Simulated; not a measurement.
# CdS: single points about a listed cell, part 2 of 2

Aim: see how energy, forces, stress and gap of CdS answer to random distortions, swapped elements, other functionals. Nothing is relaxed unless a step says so.

DFT PBEsol, scalar-relativistic, plane waves, PAW.

## (6) Changing settings: ecutwfc 350 eV, xc pbesol, n_extra_bands 2

The input, input.yaml:

```yaml
crystal:
  lattice:
    - [0.0, 2.8580324666, 2.8580324666]
    - [2.8580324666, 0.0, 2.8580324666]
    - [2.8580324666, 2.8580324666, 0.0]
  atoms:
    - { symbol: Cd, position: [0.0, 0.0, 0.0] }
    - { symbol: S, position: [0.5, 0.5, 0.5] }
basis:
  ecutwfc: "350 eV"
kpoints:
  mp_grid: { grid: [12, 12, 12] }
hamiltonian:
  xc: pbesol
scf:
  occupations: { method: gaussian, width: 0.05 }
  n_extra_bands: 2
output:
  forces: true
  eigenvalues: true
  stress: true
```

On the command line:

```console
dft run input.yaml --threads 1 --pin off --max-ram 1331MiB --backend cpu --events-out ev --progress --plain --runs-dir out
```

Output (excerpt; [...] marks lines left out):

```text
Warning: basis.ecutwfc = 350 eV is below the records' recommended 420 eV, and the density's cutoff is lower with it unless basis.ecutrho_ratio is high enough to keep the records' density cutoff: compare with a run at a higher cutoff
Warning: RAYON_NUM_THREADS=1 ignored (pool sized by the plan → 1); use --threads N
scf.n_extra_bands = 2 over 13 filled bands (N_el = 26.0): the run solves 15 bands
[...]
Pseudopotentials: kind: paw
Pseudopotential: Cd, paw, valence charge 20, recommended cutoff 420 eV (normal), Cd.paw
Pseudopotential: S, paw, valence charge 6, recommended cutoff 420 eV (normal), S.paw
Functional definition: PBEsol
[...]
Crystal: 2 atoms, lattice volume = 46.691 Å³
Basis set: ecut = 350 eV, 725 PW (Γ), exchange–correlation on 50×50×50 points (8 copies of the dense FFT grid, shifted against one another)
Bands: 15, of which v1, the nominal top of the filled ones, is band 13 counted from 1 (12 counted from 0)
Symmetry: 48 space group operations
Space group: Fm-3m (ITA 225), of the structure as read, at distance tolerance 3.6e-5 Å
k-points: 72 of 1728
[...]
SCF iter   1: F=—  HF=-9069.797726 eV  |F-HF|=—  |Δ(HF+E_count)|=         —  Δρ=5.60e-3  dr2=2.01e-2  ethr=1.77e-3  ⟨swp⟩=4.5  Hψ=4910  notcnv=0
[...]
SCF iter   6: F=-9069.792143 eV  HF=-9069.792143 eV  |F-HF|=3.69e-9  |Δ(HF+E_count)|=   1.06e-7  Δρ=6.30e-6  dr2=7.86e-9  ethr=3.85e-10  ⟨swp⟩=5.0  Hψ=4577  notcnv=0
[...]
SCF converged after 6 iterations
Free energy (F): -9069.792143 eV
[...]
E sigma→0 (E₀):  -9069.792094 eV
Entropy (-TS):   -0.000097 eV (-0.048 meV/atom)
Fermi energy:    7.652215 eV
[...]
--- Forces (eV/Å), atoms counted from 1 ---
  atom   1  Cd    -0.00000000     0.00000000     0.00000000
  atom   2  S      0.00000000    -0.00000000     0.00000000
[...]
--- Stress (GPa, compression-positive) ---
       -9.611107       0.000000       0.000000
       -0.000000      -9.611107      -0.000000
       -0.000000      -0.000000      -9.611107
  P = ⅓ Tr σ = -9.6111 GPa (-96.111 kbar)
--- Band table (eV; the first three rows and the last of 72) ---
  k-point 0: bands = ["-93.7758", "-54.8758", "-54.8758", "-54.8758", "-4.4305", "0.1750", "0.1750", "0.1755", "0.1755", "0.1755", "7.0401", "7.0401", "7.0401", "7.8255", "16.5918"]
[...]
```

It took 1.3 s on 1 thread of an x86-64 CPU, shared host; peak memory 0.42 GiB.

```tsv
run	ending	energy change	pressure (GPa)	gap (eV)	force (eV/Å)	cycles	time
step 5	converged	-	-11.6	0.00	0.00	7	1.8 s
variant	converged	not comparable	-9.6	0.11	0.00	6	1.3 s
```

After a change of functional the difference of the totals has no physical meaning; the pressure goes from -11.6 to -9.6 GPa and the mesh shows a spacing of 0.11 eV at the Fermi level, which on a coarse mesh need not be a gap. The cutoff changed too. The cutoff is under what these potentials recommend, as the log warns, so basis error is mixed in.

## (7) Random moves and strain, cell strained

What differs from the listed cell: strain xx, yy, zz, yz, xz, xy = +1.4, +2.4, +3.0, +2.0, +0.4, -1.1 %; atoms moved by 0.10 Å root mean square, at most 0.10 Å.

The input, input.yaml:

```yaml
crystal:
  lattice:
    - [-0.0186119294, 2.8752677741, 2.8922552896]
    - [2.8029675866, 0.0246140014, 2.8490293588]
    - [2.7606777588, 2.7897520154, 0.0669038292]
  atoms:
    - { symbol: Cd, position: [0.0055480008, 0.022818537, -0.0006664865] }
    - { symbol: S, position: [0.4944519992, 0.477181463, 0.5006664865] }
basis:
  ecutwfc: 420
kpoints:
  mp_grid: { grid: [12, 12, 12] }
hamiltonian:
  xc: pbesol
scf:
  occupations: { method: gaussian, width: 0.05 }
output:
  forces: true
  stress: true
  eigenvalues: true
```

On the command line:

```console
dft run input.yaml --threads 1 --pin off --max-ram 1331MiB --backend cpu --events-out ev --progress --plain --runs-dir out
```

Output (excerpt; [...] marks lines left out):

```text
Warning: RAYON_NUM_THREADS=1 ignored (pool sized by the plan → 1); use --threads N
[...]
[... 4 set-up lines as earlier in the session ...]
[...]
Crystal: 2 atoms, lattice volume = 44.643 Å³
Basis set: ecut = 420 eV, 891 PW (Γ), exchange–correlation on 60×54×54 points (8 copies of the dense FFT grid, shifted against one another)
Bands: 17, of which v1, the nominal top of the filled ones, is band 13 counted from 1 (12 counted from 0)
Symmetry: 1 space group operations
Space group: P1 (ITA 1), of the structure as read, at distance tolerance 3.5e-5 Å
k-points: 868 of 1728 (time reversal used)
[...]
SCF iter   1: F=—  HF=-9069.901719 eV  |F-HF|=—  |Δ(HF+E_count)|=         —  Δρ=5.44e-3  dr2=1.76e-2  ethr=1.77e-3  ⟨swp⟩=5.0  Hψ=69749  notcnv=0
[...]
SCF iter   6: F=-9069.896929 eV  HF=-9069.896929 eV  |F-HF|=2.98e-9  |Δ(HF+E_count)|=   4.69e-8  Δρ=5.81e-6  dr2=1.06e-8  ethr=3.85e-10  ⟨swp⟩=5.0  Hψ=63147  notcnv=0
[...]
SCF converged after 6 iterations
Free energy (F): -9069.896929 eV
[...]
E sigma→0 (E₀):  -9069.896920 eV
Entropy (-TS):   -0.000019 eV (-0.010 meV/atom)
Fermi energy:    8.342854 eV
[...]
--- Forces (eV/Å), atoms counted from 1 ---
  atom   1  Cd    -0.06382439     0.00471386    -0.01401853
  atom   2  S      0.06381265    -0.00471931     0.01399967
[...]
--- Stress (GPa, compression-positive) ---
       -6.665581       0.688687      -0.262793
        0.688687      -7.879161      -1.190647
       -0.262793      -1.190647      -6.604694
  P = ⅓ Tr σ = -7.0498 GPa (-70.498 kbar)
--- Band table (eV; the first three rows and the last of 868) ---
  k-point 0: bands = ["-93.1420", "-54.2488", "-54.2461", "-54.2358", "-4.0553", "0.7276", "0.7450", "0.7680", "0.7811", "0.7935", "7.5150", "7.6313", "7.8302", "8.6610", "16.7943", "17.0114", "17.5122"]
[...]
```

Run time: 26 s. Hardware: 1 thread of an x86-64 CPU, shared host; peak memory 0.99 GiB.

## (8) Changing settings: mp_grid.grid [6, 6, 6]

Changes to input.yaml since step 7:

```diff
@@ -11,3 +11,3 @@
 kpoints:
-  mp_grid: { grid: [12, 12, 12] }
+  mp_grid: { grid: [6, 6, 6] }
 hamiltonian:
@@ -18,3 +18,3 @@
   forces: true
+  eigenvalues: true
   stress: true
-  eigenvalues: true
```

On the command line:

```console
dft run input.yaml --threads 1 --pin off --max-ram 1331MiB --backend cpu --events-out ev --progress --plain --runs-dir out
```

Output (excerpt; [...] marks lines left out):

```text
Warning: RAYON_NUM_THREADS=1 ignored (pool sized by the plan → 1); use --threads N
[...]
[... 4 set-up lines as earlier in the session ...]
[...]
Crystal: 2 atoms, lattice volume = 44.643 Å³
Basis set: ecut = 420 eV, 891 PW (Γ), exchange–correlation on 60×54×54 points (8 copies of the dense FFT grid, shifted against one another)
Bands: 17, of which v1, the nominal top of the filled ones, is band 13 counted from 1 (12 counted from 0)
[... 2 set-up lines as earlier in the session ...]
k-points: 112 of 216 (time reversal used)
[...]
SCF iter   1: F=—  HF=-9069.894170 eV  |F-HF|=—  |Δ(HF+E_count)|=         —  Δρ=5.31e-3  dr2=1.64e-2  ethr=1.77e-3  ⟨swp⟩=4.9  Hψ=8922  notcnv=0
[...]
SCF iter   6: F=-9069.889794 eV  HF=-9069.889794 eV  |F-HF|=3.39e-9  |Δ(HF+E_count)|=   6.71e-8  Δρ=5.34e-6  dr2=7.77e-9  ethr=3.85e-10  ⟨swp⟩=5.0  Hψ=7863  notcnv=0
[...]
SCF converged after 6 iterations
Free energy (F): -9069.889794 eV
[...]
E sigma→0 (E₀):  -9069.889753 eV
Entropy (-TS):   -0.000083 eV (-0.041 meV/atom)
Fermi energy:    8.330057 eV
[...]
--- Forces (eV/Å), atoms counted from 1 ---
  atom   1  Cd    -0.06161613     0.00534278    -0.01098675
  atom   2  S      0.06160069    -0.00534916     0.01096327
[...]
--- Stress (GPa, compression-positive) ---
       -6.656837       0.694095      -0.261475
        0.694095      -7.865437      -1.196359
       -0.261475      -1.196359      -6.586044
  P = ⅓ Tr σ = -7.0361 GPa (-70.361 kbar)
--- Band table (eV; the first three rows and the last of 112) ---
  k-point 0: bands = ["-93.1459", "-54.2528", "-54.2501", "-54.2397", "-4.0488", "0.7240", "0.7414", "0.7642", "0.7772", "0.7897", "7.5214", "7.6379", "7.8370", "8.6629", "16.7961", "17.0133", "17.5143"]
[...]
```

Run time: 4.1 s. Hardware: 1 thread of an x86-64 CPU, shared host; peak memory 0.48 GiB.

```tsv
run	ending	energy change	pressure (GPa)	gap (eV)	force (eV/Å)	cycles	time
step 7	converged	0	-7.0	0.12	0.07	6	26 s
variant	converged	+3.6 meV/atom	-7.0	0.13	0.06	6	4.1 s
```

Changing the k-point mesh moves the energy by +3.6 meV/atom. Sampling errors of the energy have no fixed sign. Cost: 4.1 s against 26 s. The variant is not converged in its settings.

## (9) Forces of step 7

Sizes of the forces (eV/Å): Cd1 0.07, S2 0.07.

## (10) Random moves and strain, cell strained

Against the listed cell: strain xx, yy, zz, yz, xz, xy = -2.1, -1.7, -1.6, -0.3, +0.5, -0.2 %; atoms moved by 0.25 Å root mean square, at most 0.25 Å.

The input, input.yaml:

```yaml
crystal:
  lattice:
    - [0.00688311, 2.698426912, 2.7002165206]
    - [2.7091370311, -0.0149776474, 2.7220772779]
    - [2.6884877011, 2.6996383393, 0.0056716826]
  atoms:
    - { symbol: Cd, position: [0.0611260753, -0.0136112164, 0.016208153] }
    - { symbol: S, position: [0.4388739247, 0.5136112164, 0.483791847] }
basis:
  ecutwfc: 420
kpoints:
  mp_grid: { grid: [12, 12, 12] }
hamiltonian:
  xc: pbesol
scf:
  occupations: { method: gaussian, width: 0.05 }
output:
  forces: true
  stress: true
  eigenvalues: true
```

On the command line:

```console
dft run input.yaml --threads 1 --pin off --max-ram 1331MiB --backend cpu --events-out ev --progress --plain --runs-dir out
```

Output (excerpt; [...] marks lines left out):

```text
Warning: RAYON_NUM_THREADS=1 ignored (pool sized by the plan → 1); use --threads N
[...]
[... 4 set-up lines as earlier in the session ...]
[...]
Crystal: 2 atoms, lattice volume = 39.513 Å³
Basis set: ecut = 420 eV, 749 PW (Γ), exchange–correlation on 54×54×54 points (8 copies of the dense FFT grid, shifted against one another)
Bands: 17, of which v1, the nominal top of the filled ones, is band 13 counted from 1 (12 counted from 0)
[... 1 set-up line as earlier in the session ...]
Space group: P1 (ITA 1), of the structure as read, at distance tolerance 3.4e-5 Å
k-points: 868 of 1728 (time reversal used)
[...]
SCF iter   1: F=—  HF=-9069.756505 eV  |F-HF|=—  |Δ(HF+E_count)|=         —  Δρ=5.49e-3  dr2=1.40e-2  ethr=1.77e-3  ⟨swp⟩=5.1  Hψ=71561  notcnv=0
[...]
SCF iter   6: F=-9069.752666 eV  HF=-9069.752666 eV  |F-HF|=7.08e-9  |Δ(HF+E_count)|=   4.94e-8  Δρ=7.27e-6  dr2=9.75e-9  ethr=3.85e-10  ⟨swp⟩=5.0  Hψ=62760  notcnv=0
[...]
SCF converged after 6 iterations
Free energy (F): -9069.752666 eV
[...]
E sigma→0 (E₀):  -9069.752666 eV
Fermi energy:    10.390238 eV
[...]
--- Forces (eV/Å), atoms counted from 1 ---
  atom   1  Cd     0.00198988    -1.75962250    -0.27718567
  atom   2  S     -0.00198979     1.75961084     0.27718360
[...]
--- Stress (GPa, compression-positive) ---
       -1.273845      -0.014636      -0.362436
       -0.014636      18.104321      -2.911712
       -0.362436      -2.911712       4.460303
  P = ⅓ Tr σ = 7.0969 GPa (70.969 kbar)
--- Band table (eV; the first three rows and the last of 868) ---
  k-point 0: bands = ["-91.3936", "-52.5323", "-52.4880", "-52.4803", "-3.0665", "2.0601", "2.2541", "2.3301", "2.4557", "2.4661", "9.4877", "9.6415", "9.8281", "11.2242", "18.2171", "18.4602", "19.1846"]
[...]
```

Run time: 25 s. Hardware: 1 thread of an x86-64 CPU, shared host; peak memory 0.93 GiB.

Sizes of the forces (eV/Å): Cd1 1.78, S2 1.78.

## (11) Summary of results

What follows sums up all 2 parts.

```
step                                        case  energy (meV/atom)  pressure (GPa)  largest force (eV/Å)  gap on the mesh (eV)
   3  one element swapped, cell strained: S → Se                n/a            -5.0                  0.00                  0.00
   5            functional and cell changed: LDA                n/a           -11.6                  0.00                  0.00
   7      random moves and strain, cell strained               +0.0            -7.0                  0.07                  0.12
  10      random moves and strain, cell strained              +72.1             7.1                  1.78                  0.51
```

Energies are counted from step 7, with the smearing taken to zero. Other atoms or functionals have another zero of energy (n/a). A gap of 0.00 means none on the mesh at this level.

Among the distorted cells of the listed formula and level the largest force, 1.78 eV/Å, comes in step 10, shared by 2 atoms. Among the distorted cells of the listed formula and level the gap runs from 0.12 eV to 0.51 eV. Spin polarisation is off in the runs that give these values; a magnetic solution could lie lower.

The gaps are Kohn-Sham values of a semilocal functional, not quasiparticle or optical gaps. Such gaps usually fall short of the measured ones.
